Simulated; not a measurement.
# C₄H₁₁B: a spread of methods and bases, part 2 of 2

Gaussian basis; the settings change from run to run.

## (6) HF/aug-cc-pVTZ

Set apart from the defaults: charge -1, multiplicity 2, high accuracy.

Input file in.yaml:

```yaml
crystal:
  periodic: [false, false, false]
  atoms:
    - {symbol: C, position_ang: [-1.216832, -1.632713, -0.788326]}
    - {symbol: B, position_ang: [-0.512744, -0.945153, 0.418690]}
    - {symbol: C, position_ang: [0.559075, 0.193427, 0.324463]}
    - {symbol: C, position_ang: [0.763963, 0.826231, -1.046195]}
    - {symbol: C, position_ang: [0.377292, 1.255609, 1.411806]}
    - {symbol: H, position_ang: [-2.262741, -1.871559, -0.573832]}
    - {symbol: H, position_ang: [-1.150807, -1.105016, -1.741499]}
    - {symbol: H, position_ang: [-0.729967, -2.611399, -0.920263]}
    - {symbol: H, position_ang: [-0.752404, -1.365710, 1.523069]}
    - {symbol: H, position_ang: [1.480809, -0.363009, 0.585369]}
    - {symbol: H, position_ang: [0.974022, 0.078470, -1.814599]}
    - {symbol: H, position_ang: [1.596240, 1.536648, -1.039121]}
    - {symbol: H, position_ang: [-0.128283, 1.376439, -1.361141]}
    - {symbol: H, position_ang: [0.291202, 0.805968, 2.403357]}
    - {symbol: H, position_ang: [1.217431, 1.956158, 1.426234]}
    - {symbol: H, position_ang: [-0.529256, 1.842908, 1.236090]}
basis:
  gaussian: {orbitals: aug-cc-pVTZ}
total_charge: -1
magnetization: {spin_polarized: true, initial_magnetization: 1}
hamiltonian: {xc: {name: HF}}
accuracy: high
```

The run is started by

```
$ dft run in.yaml --threads 2 --pin off --events-out ev --progress --plain --max-ram 32768MiB --backend cuda --devices 0, --max-vram 18GiB
```

Output, cut to the lines that bear on the results:

```text
Functional definition: HF
  name "HF"
  cite "Fock, Z. Phys. 61, 126 (1930) doi:10.1007/BF01340294"
  parent pbe
[...]
7192 factors; integrals over basis functions are off by at most 3.0e-9 eV
[...]
mean field -4968.65844794 eV, -182.5948300840 hartree, gradient 1.7e-8 eV, S^2 0.750062; 3 other end points of the search recorded, 0 dependent functions left out
reference -4968.65844794 eV, -182.5948300840 hartree; 21, 20 occupied and 462, 463 virtual orbitals, 7192 factors
Total energy: -4968.65844794 eV, -182.5948300840 hartree
```

Wall time 69 s (1 × H100 (card shared with other runs) with 2 threads, shared host); peak host memory 1.8 GiB.

⟨S²⟩ 0.750.

## (7) r2SCAN/STO-3G

Set apart from the defaults: multiplicity 3.

Edit in.yaml of step 6 so:

```diff
@@ -20,6 +20,5 @@
 basis:
-  gaussian: {orbitals: aug-cc-pVTZ}
-total_charge: -1
-magnetization: {spin_polarized: true, initial_magnetization: 1}
-hamiltonian: {xc: {name: HF}}
-accuracy: high
+  gaussian: {orbitals: STO-3G}
+magnetization: {spin_polarized: true, initial_magnetization: 2}
+hamiltonian: {xc: {name: r2SCAN}}
+output: {forces: true}
```

The run is started by

```
$ dft run in.yaml --threads 2 --pin off --events-out ev --progress --plain --max-ram 32768MiB --backend cpu
```

Output, cut to the lines that bear on the results:

```text
Functional definition: r2SCAN
  name "r2SCAN"
  cite "Furness, Kaplan, Ning, Perdew & Sun, J. Phys. Chem. Lett. 11, 8208 (2020) doi:10.1021/acs.jpclett.0c02405"
  cite "Furness, Kaplan, Ning, Perdew & Sun, J. Phys. Chem. Lett. 11, 9248 (2020) doi:10.1021/acs.jpclett.0c03077"
  parent r2scan
[...]
500 factors; integrals over basis functions are off by at most 8.2e-5 eV
[...]
mean field -4935.33767849 eV, -181.3703143923 hartree, gradient 1.8e-5 eV, S^2 2.004714; 3 other end points of the search recorded, 0 dependent functions left out
[...]
reference -4935.33768629 eV, -181.3703146790 hartree; 21, 19 occupied and 15, 17 virtual orbitals, 500 factors
Total energy: -4935.33768629 eV, -181.3703146790 hartree
Atom 0 at    -1.216832    -1.632713    -0.788326 Å, force     1.228721    -0.099483    -0.688533 eV/Å
[...]
Atom 6 at    -1.150807    -1.105016    -1.741499 Å, force    -0.307825    -0.075163    -0.435874 eV/Å
Atom 7 at    -0.729967    -2.611399    -0.920263 Å, force     0.158594    -0.319934    -0.541011 eV/Å
Atom 8 at    -0.752404    -1.365710     1.523069 Å, force     0.940413     0.943947     0.126298 eV/Å
Atom 9 at     1.480809    -0.363009     0.585369 Å, force     0.523891    -0.233064     0.049909 eV/Å
Atom 10 at     0.974022     0.078470    -1.814599 Å, force     0.098617    -0.260690    -0.099728 eV/Å
Atom 11 at     1.596240     1.536648    -1.039121 Å, force     0.381988     0.204948     0.375509 eV/Å
Atom 12 at    -0.128283     1.376439    -1.361141 Å, force    -0.202174     0.179518    -0.039079 eV/Å
Atom 13 at     0.291202     0.805968     2.403357 Å, force     0.057231    -0.204253     0.191666 eV/Å
Atom 14 at     1.217431     1.956158     1.426234 Å, force     0.504235     0.179225    -0.182368 eV/Å
Atom 15 at    -0.529256     1.842908     1.236090 Å, force    -0.217441     0.168909    -0.072678 eV/Å
Dipole moment:     0.324658     0.391575    -0.073443 e Å
```

Run time: 8.5 s. Hardware: 2 threads, shared host.

Largest force 5.399 eV/Å, dipole 2.47 D, ⟨S²⟩ 2.005.

## (8) r2SCANh/pcseg-2

This run has unrestricted orbitals, coordinates scaled by 0.92.

Input file in.yaml:

```yaml
crystal:
  periodic: [false, false, false]
  atoms:
    - {symbol: C, position_ang: [-1.119486, -1.502096, -0.725260]}
    - {symbol: B, position_ang: [-0.471724, -0.869541, 0.385195]}
    - {symbol: C, position_ang: [0.514349, 0.177953, 0.298506]}
    - {symbol: C, position_ang: [0.702846, 0.760132, -0.962500]}
    - {symbol: C, position_ang: [0.347109, 1.155160, 1.298862]}
    - {symbol: H, position_ang: [-2.081722, -1.721835, -0.527925]}
    - {symbol: H, position_ang: [-1.058743, -1.016615, -1.602179]}
    - {symbol: H, position_ang: [-0.671569, -2.402487, -0.846642]}
    - {symbol: H, position_ang: [-0.692212, -1.256453, 1.401224]}
    - {symbol: H, position_ang: [1.362345, -0.333968, 0.538539]}
    - {symbol: H, position_ang: [0.896100, 0.072193, -1.669431]}
    - {symbol: H, position_ang: [1.468541, 1.413716, -0.955991]}
    - {symbol: H, position_ang: [-0.118020, 1.266324, -1.252250]}
    - {symbol: H, position_ang: [0.267906, 0.741491, 2.211088]}
    - {symbol: H, position_ang: [1.120036, 1.799665, 1.312136]}
    - {symbol: H, position_ang: [-0.486916, 1.695475, 1.137203]}
basis:
  gaussian: {orbitals: pcseg-2}
magnetization: {spin_polarized: true, initial_magnetization: 0}
hamiltonian: {xc: {name: r2SCANh}}
```

Same command.

Output, cut to the lines that bear on the results:

```text
Functional definition: r2SCANh
  name "r2SCANh"
  cite "Bursch, Neugebauer, Ehlert & Grimme, J. Chem. Phys. 156, 134105 (2022) doi:10.1063/5.0086040"
  cite "Furness, Kaplan, Ning, Perdew & Sun, J. Phys. Chem. Lett. 11, 8208 (2020) doi:10.1021/acs.jpclett.0c02405"
  cite "Furness, Kaplan, Ning, Perdew & Sun, J. Phys. Chem. Lett. 11, 9248 (2020) doi:10.1021/acs.jpclett.0c03077"
  parent r2scan
[...]
1390 factors; their error is unknown
[...]
mean field -4999.56214262 eV, -183.7305199164 hartree, gradient 5.9e-5 eV, S^2 0.000000; 0 other end points of the search recorded, 0 dependent functions left out
reference -4999.56216227 eV, -183.7305206387 hartree; 20, 20 occupied and 284, 284 virtual orbitals, 1390 factors
Total energy: -4999.56216227 eV, -183.7305206387 hartree
```

It took 31 s on 2 threads, shared host; peak memory 1.1 GiB.

⟨S²⟩ 0.000.

## (9) wB97M-V/def2-mTZVP

Set apart from the defaults: multiplicity 3, atoms shaken by 0.15 Å.

Input file in.yaml:

```yaml
crystal:
  periodic: [false, false, false]
  atoms:
    - {symbol: C, position_ang: [-0.997784, -1.610263, -0.966172]}
    - {symbol: B, position_ang: [-0.255365, -1.023474, 0.290577]}
    - {symbol: C, position_ang: [0.743412, 0.215285, 0.041076]}
    - {symbol: C, position_ang: [0.891795, 0.825720, -1.300275]}
    - {symbol: C, position_ang: [0.428274, 1.535032, 1.195129]}
    - {symbol: H, position_ang: [-2.473331, -1.931647, -0.839917]}
    - {symbol: H, position_ang: [-1.157560, -1.208823, -1.787545]}
    - {symbol: H, position_ang: [-0.574162, -2.527336, -0.886654]}
    - {symbol: H, position_ang: [-0.514853, -1.373509, 1.402093]}
    - {symbol: H, position_ang: [1.497411, -0.209794, 0.659849]}
    - {symbol: H, position_ang: [0.941160, -0.184809, -1.994918]}
    - {symbol: H, position_ang: [1.745558, 1.419117, -0.920287]}
    - {symbol: H, position_ang: [-0.147140, 1.448308, -1.328531]}
    - {symbol: H, position_ang: [0.325794, 0.675753, 2.310577]}
    - {symbol: H, position_ang: [1.171948, 1.793830, 1.346886]}
    - {symbol: H, position_ang: [-0.689798, 2.007798, 1.259688]}
basis:
  gaussian: {orbitals: def2-mTZVP}
magnetization: {spin_polarized: true, initial_magnetization: 2}
hamiltonian: {xc: {name: wB97M-V}}
```

Launched as before.

Output, cut to the lines that bear on the results:

```text
Functional definition: wB97M-V
  name "wB97M-V"
  cite "Mardirossian & Head-Gordon, J. Chem. Phys. 144, 214110 (2016) doi:10.1063/1.4952647"
  cite "Becke, J. Chem. Phys. 107, 8554 (1997) doi:10.1063/1.475007"
  cite "Vydrov & Van Voorhis, J. Chem. Phys. 133, 244103 (2010) doi:10.1063/1.3521275"
  # Of w^i u^j: cxij and so on, Table III.
[...]
  gx(w, u) = 1 - cx + cx01*u + cx10*w
  gss(w, u) = css00 + css04*u^4 + css10*w + css20*w^2 + css43*w^4*u^3
  gos(w, u) = cos00 + cos10*w + (cos20 + cos21*u)*w^2 + (cos60 + cos61*u)*w^6
[...]
      + integral(e_c_pw_mod_opposite_spin*gos(b97_w_opposite, b97_u_opposite)) + vv10(b, c)
1394 factors; their error is unknown
392 factors; integrals over basis functions are off by at most 1.0e-5 eV
[...]
mean field -4988.08049878 eV, -183.3085772876 hartree, gradient 4.1e-5 eV, S^2 2.010900; 6 other end points of the search recorded, 0 dependent functions left out
reference -4988.08055740 eV, -183.3085794419 hartree; 21, 19 occupied and 107, 109 virtual orbitals, 1394 factors
Total energy: -4988.08055740 eV, -183.3085794419 hartree
```

Wall time 46 s (2 threads, shared host); peak memory 0.7 GiB.

⟨S²⟩ 2.011.

## (10) r2SCANh/aug-cc-pVDZ

Set apart from the defaults: unrestricted orbitals, density fitting with cc-pVTZ-jkfit.

Input file in.yaml:

```yaml
crystal:
  periodic: [false, false, false]
  atoms:
    - {symbol: C, position_ang: [-1.216832, -1.632713, -0.788326]}
    - {symbol: B, position_ang: [-0.512744, -0.945153, 0.418690]}
    - {symbol: C, position_ang: [0.559075, 0.193427, 0.324463]}
    - {symbol: C, position_ang: [0.763963, 0.826231, -1.046195]}
    - {symbol: C, position_ang: [0.377292, 1.255609, 1.411806]}
    - {symbol: H, position_ang: [-2.262741, -1.871559, -0.573832]}
    - {symbol: H, position_ang: [-1.150807, -1.105016, -1.741499]}
    - {symbol: H, position_ang: [-0.729967, -2.611399, -0.920263]}
    - {symbol: H, position_ang: [-0.752404, -1.365710, 1.523069]}
    - {symbol: H, position_ang: [1.480809, -0.363009, 0.585369]}
    - {symbol: H, position_ang: [0.974022, 0.078470, -1.814599]}
    - {symbol: H, position_ang: [1.596240, 1.536648, -1.039121]}
    - {symbol: H, position_ang: [-0.128283, 1.376439, -1.361141]}
    - {symbol: H, position_ang: [0.291202, 0.805968, 2.403357]}
    - {symbol: H, position_ang: [1.217431, 1.956158, 1.426234]}
    - {symbol: H, position_ang: [-0.529256, 1.842908, 1.236090]}
basis:
  gaussian: {orbitals: aug-cc-pVDZ, fitting: {mean_field: cc-pVTZ-jkfit}}
magnetization: {spin_polarized: true, initial_magnetization: 0}
hamiltonian: {xc: {name: r2SCANh}}
output: {forces: true}
```

Same command.

Output, cut to the lines that bear on the results:

```text
Functional definition: r2SCANh
  name "r2SCANh"
  cite "Bursch, Neugebauer, Ehlert & Grimme, J. Chem. Phys. 156, 134105 (2022) doi:10.1063/5.0086040"
  cite "Furness, Kaplan, Ning, Perdew & Sun, J. Phys. Chem. Lett. 11, 8208 (2020) doi:10.1021/acs.jpclett.0c02405"
  cite "Furness, Kaplan, Ning, Perdew & Sun, J. Phys. Chem. Lett. 11, 9248 (2020) doi:10.1021/acs.jpclett.0c03077"
  parent r2scan
[...]
725 factors; integrals over basis functions are off by at most 1.5e-1 eV
[...]
mean field -5000.86583332 eV, -183.7784296660 hartree, gradient 1.2e-5 eV, S^2 0.000000; 0 other end points of the search recorded, 0 dependent functions left out
[...]
reference -5000.86587624 eV, -183.7784312434 hartree; 20, 20 occupied and 194, 194 virtual orbitals, 725 factors
Total energy: -5000.86587624 eV, -183.7784312434 hartree
[...]
Atom 6 at    -1.150807    -1.105016    -1.741499 Å, force     0.009590     0.068973    -0.150442 eV/Å
Atom 7 at    -0.729967    -2.611399    -0.920263 Å, force     0.058415    -0.130007    -0.017920 eV/Å
Atom 8 at    -0.752404    -1.365710     1.523069 Å, force    -0.028583    -0.050338     0.138123 eV/Å
Atom 9 at     1.480809    -0.363009     0.585369 Å, force     0.125174    -0.075755     0.036920 eV/Å
Atom 10 at     0.974022     0.078470    -1.814599 Å, force     0.032645    -0.114510    -0.110830 eV/Å
Atom 11 at     1.596240     1.536648    -1.039121 Å, force     0.122667     0.104841    -0.001110 eV/Å
Atom 12 at    -0.128283     1.376439    -1.361141 Å, force    -0.136971     0.080130    -0.043178 eV/Å
Atom 13 at     0.291202     0.805968     2.403357 Å, force    -0.009303    -0.063336     0.144948 eV/Å
Atom 14 at     1.217431     1.956158     1.426234 Å, force     0.126470     0.109440     0.003743 eV/Å
Atom 15 at    -0.529256     1.842908     1.236090 Å, force    -0.135150     0.086025    -0.030934 eV/Å
Dipole moment:     0.037588    -0.013819    -0.076315 e Å
```

Wall time 24 s (2 threads, shared host).

Largest force 0.167 eV/Å, dipole 0.41 D, ⟨S²⟩ 0.000.

## (11) The runs in one table

```tsv
level	charge	multiplicity	geometry	functions	energy (eV)	time
B2GP-PLYP/pcseg-2	0	1	shaken	304	-4998.750	4.4 min
CAM-B3LYP/STO-3G	0	1	shaken	36	-4922.310	5.5 s
r2SCAN0/pcseg-2	0	1	shaken	304	-5001.768	19 s
revPBE/def2-mTZVP	0	1	relaxed	128	-5004.253	4.1 s
HF/aug-cc-pVTZ	-1	2	relaxed	483	-4968.658	69 s
r2SCAN/STO-3G	0	3	relaxed	36	-4935.338	8.5 s
r2SCANh/pcseg-2	0	1	scaled	304	-4999.562	31 s
wB97M-V/def2-mTZVP	0	3	shaken	128	-4988.081	46 s
r2SCANh/aug-cc-pVDZ	0	1	relaxed	214	-5000.866	24 s
```

## (12) Outcome

This closing draws on all 2 parts.

| quantity | value |
| --- | --- |
| runs | 9 |
| quickest | revPBE/def2-mTZVP, 4.1 s |
| slowest | B2GP-PLYP/pcseg-2, 4.4 min |
| spread of total energies, same state and geometry | 3.4 eV |

Run time spans a factor of 65, from revPBE/def2-mTZVP to B2GP-PLYP/pcseg-2. The jobs differ in tasks and options as well as level. Total energies at one charge and spin differ by 3 eV between levels, so only differences within one level mean anything. At the PBE0-D4/def2-TZVP geometry and in the same state, runs without warnings or point charges leave forces up to 0.17 eV/Å (r2SCANh/aug-cc-pVDZ), against 31.1 eV/Å where the atoms were moved.

Hardware for the timed runs behind this: 2 threads (processor not recorded), plus one NVIDIA H100 GPU for one of the runs. Some GPUs were shared with other jobs. The program was a development build.
